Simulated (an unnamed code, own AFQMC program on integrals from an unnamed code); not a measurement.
# GaBNH+ (doublet): AFQMC on the coupled-cluster ladder, cc-pVDZ, part 2 of 3


**12. PBE (unrestricted)**

in.yaml

```yaml
crystal:
  periodic: [false, false, false]
  atoms:
    - {symbol: B, position_ang: [0.000000, 0.000000, 1.085879]}
    - {symbol: Ga, position_ang: [0.000000, 0.000000, -0.828593]}
    - {symbol: N, position_ang: [0.000000, 0.000000, -2.525627]}
    - {symbol: H, position_ang: [0.000000, 0.000000, 2.268340]}
basis:
  gaussian: {orbitals: def2-TZVP}
total_charge: 1
magnetization: {spin_polarized: true, initial_magnetization: 1}
hamiltonian: {xc: {name: PBE}}
output: {orbitals: {seedname: orbitals}}
```

The run is started by

```
$ dft run in.yaml --threads 1 --pin off --events-out ev --progress --plain --max-ram 1843MiB
```

Output, shortened:

```text
Functional definition: PBE
  name "PBE"
  cite "Perdew, Burke & Ernzerhof, Phys. Rev. Lett. 77, 3865 (1996) doi:10.1103/PhysRevLett.77.3865"
  parent pbe
[...]
736 factors; their error is unknown
[...]
mean field -54536.04458000 eV, -2004.1626724562 hartree, gradient 6.2e-5 eV, S^2 1.226838; 8 other end points of the search recorded, 0 dependent functions left out
reference -54536.04461884 eV, -2004.1626738837 hartree; 22, 21 occupied and 94, 95 virtual orbitals, 736 factors
Total energy: -54536.04461884 eV, -2004.1626738837 hartree
```

It took 11 s on 1 thread of AMD EPYC 9R45 (Zen 5), shared host; peak memory 0.32 GiB.

From the report: ⟨S²⟩ of the determinant 1.227 (pure doublet: 0.75).

**13. r2SCAN (unrestricted)**

Edit in.yaml of step 12 so:

```diff
@@ -11,3 +11,2 @@
 magnetization: {spin_polarized: true, initial_magnetization: 1}
-hamiltonian: {xc: {name: PBE}}
-output: {orbitals: {seedname: orbitals}}
+hamiltonian: {xc: {name: r2SCAN}}
```

The command is unchanged.

Output, shortened:

```text
Functional definition: r2SCAN
  name "r2SCAN"
  cite "Furness, Kaplan, Ning, Perdew & Sun, J. Phys. Chem. Lett. 11, 8208 (2020) doi:10.1021/acs.jpclett.0c02405"
  cite "Furness, Kaplan, Ning, Perdew & Sun, J. Phys. Chem. Lett. 11, 9248 (2020) doi:10.1021/acs.jpclett.0c03077"
  parent r2scan
[...]
736 factors; their error is unknown
[...]
mean field -54545.29122926 eV, -2004.5024805490 hartree, gradient 4.3e-5 eV, S^2 1.429409; 12 other end points of the search recorded, 0 dependent functions left out
reference -54545.29124434 eV, -2004.5024811031 hartree; 22, 21 occupied and 94, 95 virtual orbitals, 736 factors
Total energy: -54545.29124434 eV, -2004.5024811031 hartree
```

It took 21 s on 1 thread of AMD EPYC 9R45 (Zen 5), shared host; peak memory 0.32 GiB.

From the report: ⟨S²⟩ of the determinant 1.429 (pure doublet: 0.75). The determinant is far from a pure spin state, so its energy mixes those of several spin states (harmless only where they are near-degenerate, as at dissociation).

**14. PBE0 (unrestricted)**

Edit in.yaml of step 13 so:

```diff
@@ -11,2 +11,3 @@
 magnetization: {spin_polarized: true, initial_magnetization: 1}
-hamiltonian: {xc: {name: r2SCAN}}
+hamiltonian: {xc: {name: PBE0}}
+output: {orbitals: {seedname: orbitals}}
```

The command is unchanged.

Output, shortened:

```text
Functional definition: PBE0
  name "PBE0"
  cite "Adamo & Barone, J. Chem. Phys. 110, 6158 (1999) doi:10.1063/1.478522"
  cite "Perdew, Burke & Ernzerhof, Phys. Rev. Lett. 77, 3865 (1996) doi:10.1103/PhysRevLett.77.3865"
  parent pbe
[...]
781 factors; their error is unknown
[...]
mean field -54537.13694760 eV, -2004.2028162252 hartree, gradient 1.1e-5 eV, S^2 1.513350; 10 other end points of the search recorded, 0 dependent functions left out
reference -54537.13697782 eV, -2004.2028173357 hartree; 22, 21 occupied and 94, 95 virtual orbitals, 781 factors
Total energy: -54537.13697782 eV, -2004.2028173357 hartree
```

It took 13 s on 1 thread of AMD EPYC 9R45 (Zen 5), shared host; peak memory 0.32 GiB.

From the report: ⟨S²⟩ of the determinant 1.513 (pure doublet: 0.75). The determinant is far from a pure spin state, so its energy mixes those of several spin states (harmless only where they are near-degenerate, as at dissociation).

**15. B3LYP (unrestricted)**

Edit in.yaml of step 14 so:

```diff
@@ -11,3 +11,2 @@
 magnetization: {spin_polarized: true, initial_magnetization: 1}
-hamiltonian: {xc: {name: PBE0}}
-output: {orbitals: {seedname: orbitals}}
+hamiltonian: {xc: {name: B3LYP}}
```

Same command.

Output, shortened:

```text
Functional definition: B3LYP
  name "B3LYP"
  cite "Stephens, Devlin, Chabalowski & Frisch, J. Phys. Chem. 98, 11623 (1994) doi:10.1021/j100096a001"
  cite "Becke, Phys. Rev. A 38, 3098 (1988) doi:10.1103/PhysRevA.38.3098"
  cite "Lee, Yang & Parr, Phys. Rev. B 37, 785 (1988) doi:10.1103/PhysRevB.37.785"
  cite "Vosko, Wilk & Nusair, Can. J. Phys. 58, 1200 (1980) doi:10.1139/p80-159"
[...]
771 factors; their error is unknown
[...]
mean field -54548.25269180 eV, -2004.6113122901 hartree, gradient 2.0e-5 eV, S^2 1.418641; 12 other end points of the search recorded, 0 dependent functions left out
reference -54548.25290975 eV, -2004.6113202994 hartree; 22, 21 occupied and 94, 95 virtual orbitals, 771 factors
Total energy: -54548.25290975 eV, -2004.6113202994 hartree
```

Wall time 12 s (1 thread of AMD EPYC 9R45 (Zen 5), shared host); peak memory 0.32 GiB.

From the report: ⟨S²⟩ of the determinant 1.419 (pure doublet: 0.75). The determinant is far from a pure spin state, so its energy mixes those of several spin states (harmless only where they are near-degenerate, as at dissociation).

**16. wB97M-V (unrestricted)**

Edit in.yaml of step 15 so:

```diff
@@ -11,2 +11,3 @@
 magnetization: {spin_polarized: true, initial_magnetization: 1}
-hamiltonian: {xc: {name: B3LYP}}
+hamiltonian: {xc: {name: wB97M-V}}
+output: {orbitals: {seedname: orbitals}}
```

Same command.

Output, shortened:

```text
Functional definition: wB97M-V
  name "wB97M-V"
  cite "Mardirossian & Head-Gordon, J. Chem. Phys. 144, 214110 (2016) doi:10.1063/1.4952647"
  cite "Becke, J. Chem. Phys. 107, 8554 (1997) doi:10.1063/1.475007"
  cite "Vydrov & Van Voorhis, J. Chem. Phys. 133, 244103 (2010) doi:10.1063/1.3521275"
  # Of w^i u^j: cxij and so on, Table III.
[...]
  gx(w, u) = 1 - cx + cx01*u + cx10*w
[...]
      + integral(e_c_pw_mod_opposite_spin*gos(b97_w_opposite, b97_u_opposite)) + vv10(b, c)
771 factors; their error is unknown
178 factors; integrals over basis functions are off by at most 3.2e-5 eV
[...]
mean field -54543.03888466 eV, -2004.4197084118 hartree, gradient 1.9e-5 eV, S^2 1.549136; 6 other end points of the search recorded, 0 dependent functions left out
reference -54543.03892772 eV, -2004.4197099942 hartree; 22, 21 occupied and 94, 95 virtual orbitals, 771 factors
Total energy: -54543.03892772 eV, -2004.4197099942 hartree
```

Run time: 33 s. Hardware: 1 thread of AMD EPYC 9R45 (Zen 5), shared host; peak memory 0.47 GiB.

From the report: ⟨S²⟩ of the determinant 1.549 (pure doublet: 0.75). The determinant is far from a pure spin state, so its energy mixes those of several spin states (harmless only where they are near-degenerate, as at dissociation).

**17. B2PLYP (unrestricted)**

Edit in.yaml of step 16 so:

```diff
@@ -11,3 +11,3 @@
 magnetization: {spin_polarized: true, initial_magnetization: 1}
-hamiltonian: {xc: {name: wB97M-V}}
-output: {orbitals: {seedname: orbitals}}
+hamiltonian: {xc: {name: B2PLYP}}
+correlation: {electrons: outside_noble_gas}
```

The command is unchanged.

Output, shortened:

```text
Functional definition: B2PLYP
  name "B2PLYP"
  cite "Grimme, J. Chem. Phys. 124, 034108 (2006) doi:10.1063/1.2148954"
  cite "Becke, Phys. Rev. A 38, 3098 (1988) doi:10.1103/PhysRevA.38.3098"
  cite "Lee, Yang & Parr, Phys. Rev. B 37, 785 (1988) doi:10.1103/PhysRevB.37.785"
[...]
768 factors; integrals over basis functions are off by at most 1.2e-3 eV
[...]
mean field -54531.35707197 eV, -2003.9904097136 hartree, gradient 1.9e-6 eV, S^2 1.642853; 12 other end points of the search recorded, 0 dependent functions left out
16 core orbitals not correlated: weight in the atoms' cores, before any rotation towards them, 0.806 or more for the frozen orbitals, at most 0.188 for the correlated occupied ones
reference -54531.35721198 eV, -2003.9904148589 hartree; 6, 5 occupied and 94, 95 virtual orbitals, 768 factors
second order -7.99556258 eV of doubles, -0.00000000 eV of singles
Total energy: -54533.51601388 eV, -2004.0697493653 hartree
```

It took 17 s on 1 thread of AMD EPYC 9R45 (Zen 5), shared host; peak memory 0.37 GiB.

From the report: ⟨S²⟩ of the determinant 1.643 (pure doublet: 0.75). The determinant is far from a pure spin state, so its energy mixes those of several spin states (harmless only where they are near-degenerate, as at dissociation).

**18. Phaseless AFQMC, CISD trial on UHF**

It reads the integrals that the CCSD(T) run on this determinant wrote.

The run is started by

```
$ afqmc ham --method phaseless --trial cisd --walkers 60 --populations 1 --least-time 40 --time-step 0.005 --steps-per-block 50 --equilibration-blocks 28 --max-blocks 300 --target-error 0.0004 --factor-cut 1e-05 --start spin_pure --seed 6631 --release-times 0.24,0.51,0.99,1.62,2.4 --release-step 0.03 --release-every 4 --taylor-order 6
```

Output:

```text
orbitals 44  electrons 6 5  factors 345 of 637
reference energy -2002.50009435 Eh
CCSD correlation -0.22441053 Eh in 20 cycles, weight of the determinant in the CISD state 0.8445
energy of the start -2002.691946 Eh
 block  time / (1/Eh)  mean weight  energy / Eh
     1     0.250  1.0004  -2002.705852
     2     0.500  0.9982  -2002.722316
     3     0.750  1.0007  -2002.730603
     4     1.000  0.9993  -2002.728344
     5     1.250  0.9994  -2002.723048
     6     1.500  1.0001  -2002.725624
     7     1.750  1.0002  -2002.729427
     8     2.000  1.0018  -2002.726150
     9     2.250  1.0012  -2002.726008
    10     2.500  1.0005  -2002.729473
    17     4.250  0.9994  -2002.740167
    25     6.250  1.0005  -2002.745019
    33     8.250  0.9998  -2002.743746
    41    10.250  0.9994  -2002.740167
    49    12.250  1.0001  -2002.739442
    57    14.250  0.9999  -2002.745484
    65    16.250  0.9999  -2002.739094
    73    18.250  1.0005  -2002.734882
    81    20.250  0.9990  -2002.739530
    89    22.250  1.0000  -2002.732922
    97    24.250  1.0006  -2002.733282
   105    26.250  1.0011  -2002.729130
   113    28.250  0.9986  -2002.731778
   121    30.250  1.0006  -2002.727758
   129    32.250  1.0012  -2002.731741
   137    34.250  1.0012  -2002.733515
   145    36.250  1.0002  -2002.748286
   153    38.250  0.9998  -2002.735670
   161    40.250  1.0027  -2002.746325
   169    42.250  1.0012  -2002.738170
   177    44.250  1.0029  -2002.730526
   185    46.250  1.0006  -2002.736317
   193    48.250  1.0024  -2002.733730
   201    50.250  1.0008  -2002.753284
   209    52.250  1.0009  -2002.724582
   217    54.250  0.9986  -2002.735614
   225    56.250  1.0029  -2002.737167
   233    58.250  0.9978  -2002.740960
   241    60.250  1.0027  -2002.735876
   249    62.250  1.0018  -2002.744438
   257    64.250  0.9992  -2002.728686
   265    66.250  1.0000  -2002.732561
   273    68.250  1.0027  -2002.745183
   281    70.250  1.0011  -2002.743615
   289    72.250  0.9989  -2002.747755
   297    74.250  1.0008  -2002.740472
   305    76.250  1.0007  -2002.737710
   313    78.250  0.9995  -2002.725483
   321    80.250  1.0043  -2002.742185
blocks merged  error / Eh  count
     1  0.000401  300
     2  0.000461  150
     4  0.000527  75
     8  0.000637  37
    16  0.000597  18
    32  0.000742  9
released: time / (1/Eh)  energy / Eh  error  mean overlap
  0.24  -2002.738312  0.000710  0.9928
  0.51  -2002.739322  0.000789  0.9761
  0.99  -2002.741707  0.000904  0.9519
  1.62  -2002.741166  0.001203  0.9444
  2.40  -2002.740878  0.001526  0.9462
energy -2002.738223 +/- 0.000637 Eh
```

Energy -54497.2833 ± 0.0173 eV. Caveats: constraint bias not in the error; error above the target.

**19. Phaseless AFQMC, single-determinant trial on UHF**

It reads the integrals that the CCSD(T) run on this determinant wrote.

The run is started by

```
$ afqmc ham --method phaseless --trial hf --walkers 120 --populations 1 --least-time 40 --time-step 0.005 --steps-per-block 20 --equilibration-blocks 112 --max-blocks 600 --target-error 0.0012000000000000001 --factor-cut 1e-05 --start spin_pure --seed 4699 --taylor-order 6
```

Output:

```text
orbitals 44  electrons 6 5  factors 345 of 637
reference energy -2002.50009435 Eh
CCSD correlation -0.22441053 Eh in 20 cycles, weight of the determinant in the CISD state 0.8445
energy of the start -2002.504742 Eh
 block  time / (1/Eh)  mean weight  energy / Eh
     1     0.100  0.9997  -2002.554431
     2     0.200  1.0010  -2002.598328
     3     0.300  1.0009  -2002.622263
     4     0.400  1.0018  -2002.648791
     5     0.500  1.0007  -2002.657177
     6     0.600  1.0010  -2002.676318
     7     0.700  1.0028  -2002.684171
     8     0.800  0.9992  -2002.685791
     9     0.900  0.9989  -2002.697312
    10     1.000  0.9998  -2002.700003
    18     1.800  1.0000  -2002.733762
    35     3.500  0.9985  -2002.746847
    52     5.200  1.0025  -2002.723076
    69     6.900  0.9991  -2002.728395
    86     8.600  1.0019  -2002.761367
   103    10.300  1.0002  -2002.752110
   120    12.000  0.9998  -2002.779772
   137    13.700  0.9992  -2002.708135
   154    15.400  1.0008  -2002.729387
   171    17.100  0.9971  -2002.739884
   188    18.800  0.9997  -2002.781845
   205    20.500  1.0024  -2002.736092
   222    22.200  0.9997  -2002.764198
   239    23.900  1.0026  -2002.734726
   256    25.600  1.0000  -2002.732747
   273    27.300  0.9988  -2002.705994
   290    29.000  1.0003  -2002.748211
   307    30.700  0.9989  -2002.718411
   324    32.400  0.9988  -2002.704511
   341    34.100  1.0002  -2002.736065
   358    35.800  1.0006  -2002.718298
   375    37.500  1.0001  -2002.717383
   392    39.200  1.0000  -2002.731162
   409    40.900  0.9992  -2002.752615
   426    42.600  1.0011  -2002.735065
   443    44.300  0.9996  -2002.738762
   460    46.000  1.0007  -2002.729329
   477    47.700  1.0000  -2002.731662
   494    49.400  0.9994  -2002.708530
   511    51.100  0.9991  -2002.727363
   528    52.800  1.0009  -2002.735791
   545    54.500  0.9969  -2002.757098
   562    56.200  1.0004  -2002.726348
   579    57.900  0.9994  -2002.716996
   596    59.600  1.0003  -2002.744872
   613    61.300  1.0024  -2002.742488
   630    63.000  1.0008  -2002.761592
   647    64.700  1.0022  -2002.722325
   664    66.400  0.9929  -2002.743593
   681    68.100  0.9992  -2002.734784
   698    69.800  0.9992  -2002.772248
blocks merged  error / Eh  count
     1  0.000723  600
     2  0.000959  300
     4  0.001262  150
     8  0.001562  75
    16  0.001859  37
    32  0.002054  18
    64  0.002165  9
energy -2002.734451 +/- 0.002054 Eh
```

Energy -54497.1807 ± 0.0559 eV. Caveats: constraint bias not in the error; error above the target.

**20. Free-projection AFQMC, CISD trial on UHF**

It reads the integrals that the CCSD(T) run on this determinant wrote.

The run is started by

```
$ afqmc ham --method free --trial cisd --walkers 60 --time-step 0.03 --max-blocks 80 --target-error 0.0004 --factor-cut 1e-05 --seed 8896 --times 0,0.21,0.42,0.81,1.2,1.8,2.4,3 --taylor-order 8
```

Output:

```text
orbitals 44  electrons 6 5  factors 345 of 637
reference energy -2002.50009435 Eh
CCSD correlation -0.22441053 Eh in 20 cycles, weight of the determinant in the CISD state 0.8445
repeat  energy at the last time / Eh  error
    10  -2002.732815  0.001530
    20  -2002.733039  0.000932
    30  -2002.733801  0.000827
    40  -2002.733420  0.000857
    50  -2002.733968  0.000742
    60  -2002.734363  0.000761
    70  -2002.733898  0.000707
    80  -2002.733522  0.000671
time / (1/Eh)  energy / Eh  error  mean overlap
  0.00  -2002.724483  0.000205  1.1833
  0.21  -2002.728096  0.000222  1.1815
  0.42  -2002.730118  0.000218  1.1780
  0.81  -2002.731699  0.000258  1.1820
  1.20  -2002.732303  0.000351  1.1924
  1.80  -2002.733640  0.000408  1.1797
  2.40  -2002.733652  0.000556  1.1780
  3.00  -2002.733522  0.000671  1.1922
energy -2002.733522 +/- 0.000671 Eh
```

Energy -54497.1554 ± 0.0183 eV. Caveats: remainder of the start not in the error; start is not spin pure; error above the target.

(Part 2 of 3 ends here.)
